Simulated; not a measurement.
# YAl3 (Pm-3m): scan of the energy under strain in Python

What does a strain cost in YAl3 (Pm-3m)? Aim: a scan of the energy under strain, for YAl3 (Pm-3m), run from a script.

All numbers are computed with an electronic-structure code, driven from Python. Level of theory: DFT PBEsol, plane waves, PAW.

## (1) The system

The structure is cubic, space group Pm-3m (No. 221). Conventional cell: a = 4.240 Å, b = 4.240 Å, c = 4.240 Å, α = 90.00°, β = 90.00°, γ = 90.00°. Y (site symmetry m-3m) has 12 Al at 3.00 Å as nearest neighbours. Al (site symmetry 4/mmm) has 4 Y at 3.00 Å and 8 Al at 3.00 Å as nearest neighbours.

No structure file is read: the coordinates are typed or built in the script.

## (2) Script

File strain_yal3.py:

```python
# -*- coding: utf-8 -*-
"""A biaxial strain scan of YAl3."""

import dft as az
import matplotlib.pyplot as plt
import numpy as np

VECTORS = np.array([
    [4.240031, 0.0, 0.0],
    [0.0, 4.240031, 0.0],
    [0.0, 0.0, 4.240031],
])
SITES = [
    ("Y", (0.0, 0.0, 0.0)),
    ("Al", (0.0, 0.5, 0.5)),
    ("Al", (0.5, 0.5, 0.0)),
    ("Al", (0.5, 0.0, 0.5)),
]


def make_crystal(cell):
    crystal = az.Crystal(lattice=az.Lattice.of(cell))
    for symbol, position in SITES:
        crystal = crystal.atom(symbol, position)
    return crystal


def main():
    # clamped ions: the fractional positions stay as typed
    values = np.linspace(-0.02, 0.02, 7)
    energies = []
    for d in values:
        strain = np.diag([d, d, 0])
        cell = VECTORS @ (np.eye(3) + strain)
        base = (
            make_crystal(cell).calculation()
            .functional("pbesol")
            .pseudopotentials("paw")
            .occupations(az.OccupationsMethod.COLD, width=0.05)
            .basis(520)
            .kpoints(8, 8, 8)
            .stress()
        )
        rep = base.run(threads=1).report
        energies.append(rep["free_energy_ev"] / len(SITES))
        s = rep["stress_gpa"]
        print(f"d = {d:+.4f}  stress xx yy zz xy (GPa, compression positive): {s[0][0]:8.3f} {s[1][1]:8.3f} {s[2][2]:8.3f} {s[0][1]:8.3f}")
    energies = np.array(energies)

    for value, e in zip(values, energies):
        print(f"strain {value:7.3f}   E - Emin = {1000 * (e - energies.min()):9.3f} meV/atom")
    plt.figure(figsize=(4.5, 3))
    plt.plot(values, 1000 * (energies - energies.min()), "o-")
    plt.xlabel("strain")
    plt.ylabel("meV/atom")
    plt.tight_layout()
    plt.savefig("strain.png", dpi=100)
    curvature = 2 * np.polyfit(values, energies, 3)[1]
    volume = abs(np.linalg.det(VECTORS)) / len(SITES)
    print(f"d2E/dd2 over the volume: {curvature / volume * 160.21766:.1f} GPa")


if __name__ == "__main__":
    main()
```

## (3) What the engine is handed

The package turns the script's settings into the engine's input (first run):

```yaml
crystal:
  lattice:
    - [4.15523038, 0.0, 0.0]
    - [0.0, 4.15523038, 0.0]
    - [0.0, 0.0, 4.240031]
  atoms:
    - { symbol: "Y", position: [0.0, 0.0, 0.0] }
    - { symbol: Al, position: [0.0, 0.5, 0.5] }
    - { symbol: Al, position: [0.5, 0.5, 0.0] }
    - { symbol: Al, position: [0.5, 0.0, 0.5] }
basis:
  ecutwfc: 520.0
kpoints:
  mp_grid:
    grid: [8, 8, 8]
hamiltonian:
  xc: pbesol
  pseudopotentials:
    kind: paw
scf:
  occupations:
    method: cold
    width: 0.05
output:
  stress: true
```

## (4) The run

Started as:

```
$ python strain_yal3.py
```

Output:

```text
d = -0.0200  stress xx yy zz xy (GPa, compression positive):    3.159    3.159    0.719    0.000
d = -0.0133  stress xx yy zz xy (GPa, compression positive):    1.589    1.589    0.178    0.000
d = -0.0067  stress xx yy zz xy (GPa, compression positive):    0.166    0.166   -0.361    0.000
d = +0.0000  stress xx yy zz xy (GPa, compression positive):   -1.027   -1.027   -1.027    0.000
d = +0.0067  stress xx yy zz xy (GPa, compression positive):   -2.122   -2.122   -1.713    0.000
d = +0.0133  stress xx yy zz xy (GPa, compression positive):   -3.218   -3.218   -2.200    0.000
d = +0.0200  stress xx yy zz xy (GPa, compression positive):   -4.326   -4.326   -2.538    0.000
strain  -0.020   E - Emin =     5.037 meV/atom
strain  -0.013   E - Emin =     1.350 meV/atom
strain  -0.007   E - Emin =     0.000 meV/atom
strain   0.000   E - Emin =     0.710 meV/atom
strain   0.007   E - Emin =     3.217 meV/atom
strain   0.013   E - Emin =     7.489 meV/atom
strain   0.020   E - Emin =    13.568 meV/atom
d2E/dd2 over the volume: 362.7 GPa
```

Run time: 27 s. Hardware: 1 thread of AMD EPYC 7R43 (Zen 3), shared host; peak memory 0.52 GiB.

## (5) What changed from run to run

The engine's inputs for some of the other runs:

Run 4, against run 1:

```diff
@@ -3,2 +3,2 @@
-    - [4.15523038, 0.0, 0.0]
-    - [0.0, 4.15523038, 0.0]
+    - [4.240031, 0.0, 0.0]
+    - [0.0, 4.240031, 0.0]
```

Run 5, against run 1:

```diff
@@ -3,2 +3,2 @@
-    - [4.15523038, 0.0, 0.0]
-    - [0.0, 4.15523038, 0.0]
+    - [4.268297873333333, 0.0, 0.0]
+    - [0.0, 4.268297873333333, 0.0]
```

Run 6, against run 1:

```diff
@@ -3,2 +3,2 @@
-    - [4.15523038, 0.0, 0.0]
-    - [0.0, 4.15523038, 0.0]
+    - [4.296564746666667, 0.0, 0.0]
+    - [0.0, 4.296564746666667, 0.0]
```

## (6) The runs side by side

From the records of these 7 runs:

```csv
run,strain,energy from run 3 (meV/atom),pressure (GPa),SCF cycles,CPU time (s)
1,-0.020,5.04,2.35,5,3.6
2,-0.013,1.35,1.12,5,3.6
3,-0.007,0.00,-0.01,5,3.6
4,0.000,0.71,-1.03,5,1.8
5,0.007,3.22,-1.99,5,3.7
6,0.013,7.49,-2.88,6,4.2
7,0.020,13.57,-3.73,6,4.7
```

Energies are free energies F = E - TS of the smeared occupations. 

## (7) Results

| quantity | value |
| --- | --- |
| curvature under the strain | 362.7 GPa |
| runs compared | 7 |
| range of energy | 13.57 meV/atom |
| lowest point, strain | -0.007 |

In words: Against the unstrained cell the energy per atom changes by +4.33 meV at one end of the scan and +12.86 meV at the other, and its second derivative over the volume is 362.7 GPa. Spin is left out of this run. The curvature belongs to this strain pattern and to the cell's stress; it equals a single elastic constant only for simple patterns. In a metal a curvature from energy changes of a few meV or less hangs on mesh and smearing, in size and even in sign. This cell is a computed structure, which may not be the phase found in nature. The ions keep their fractional positions (clamped ions).
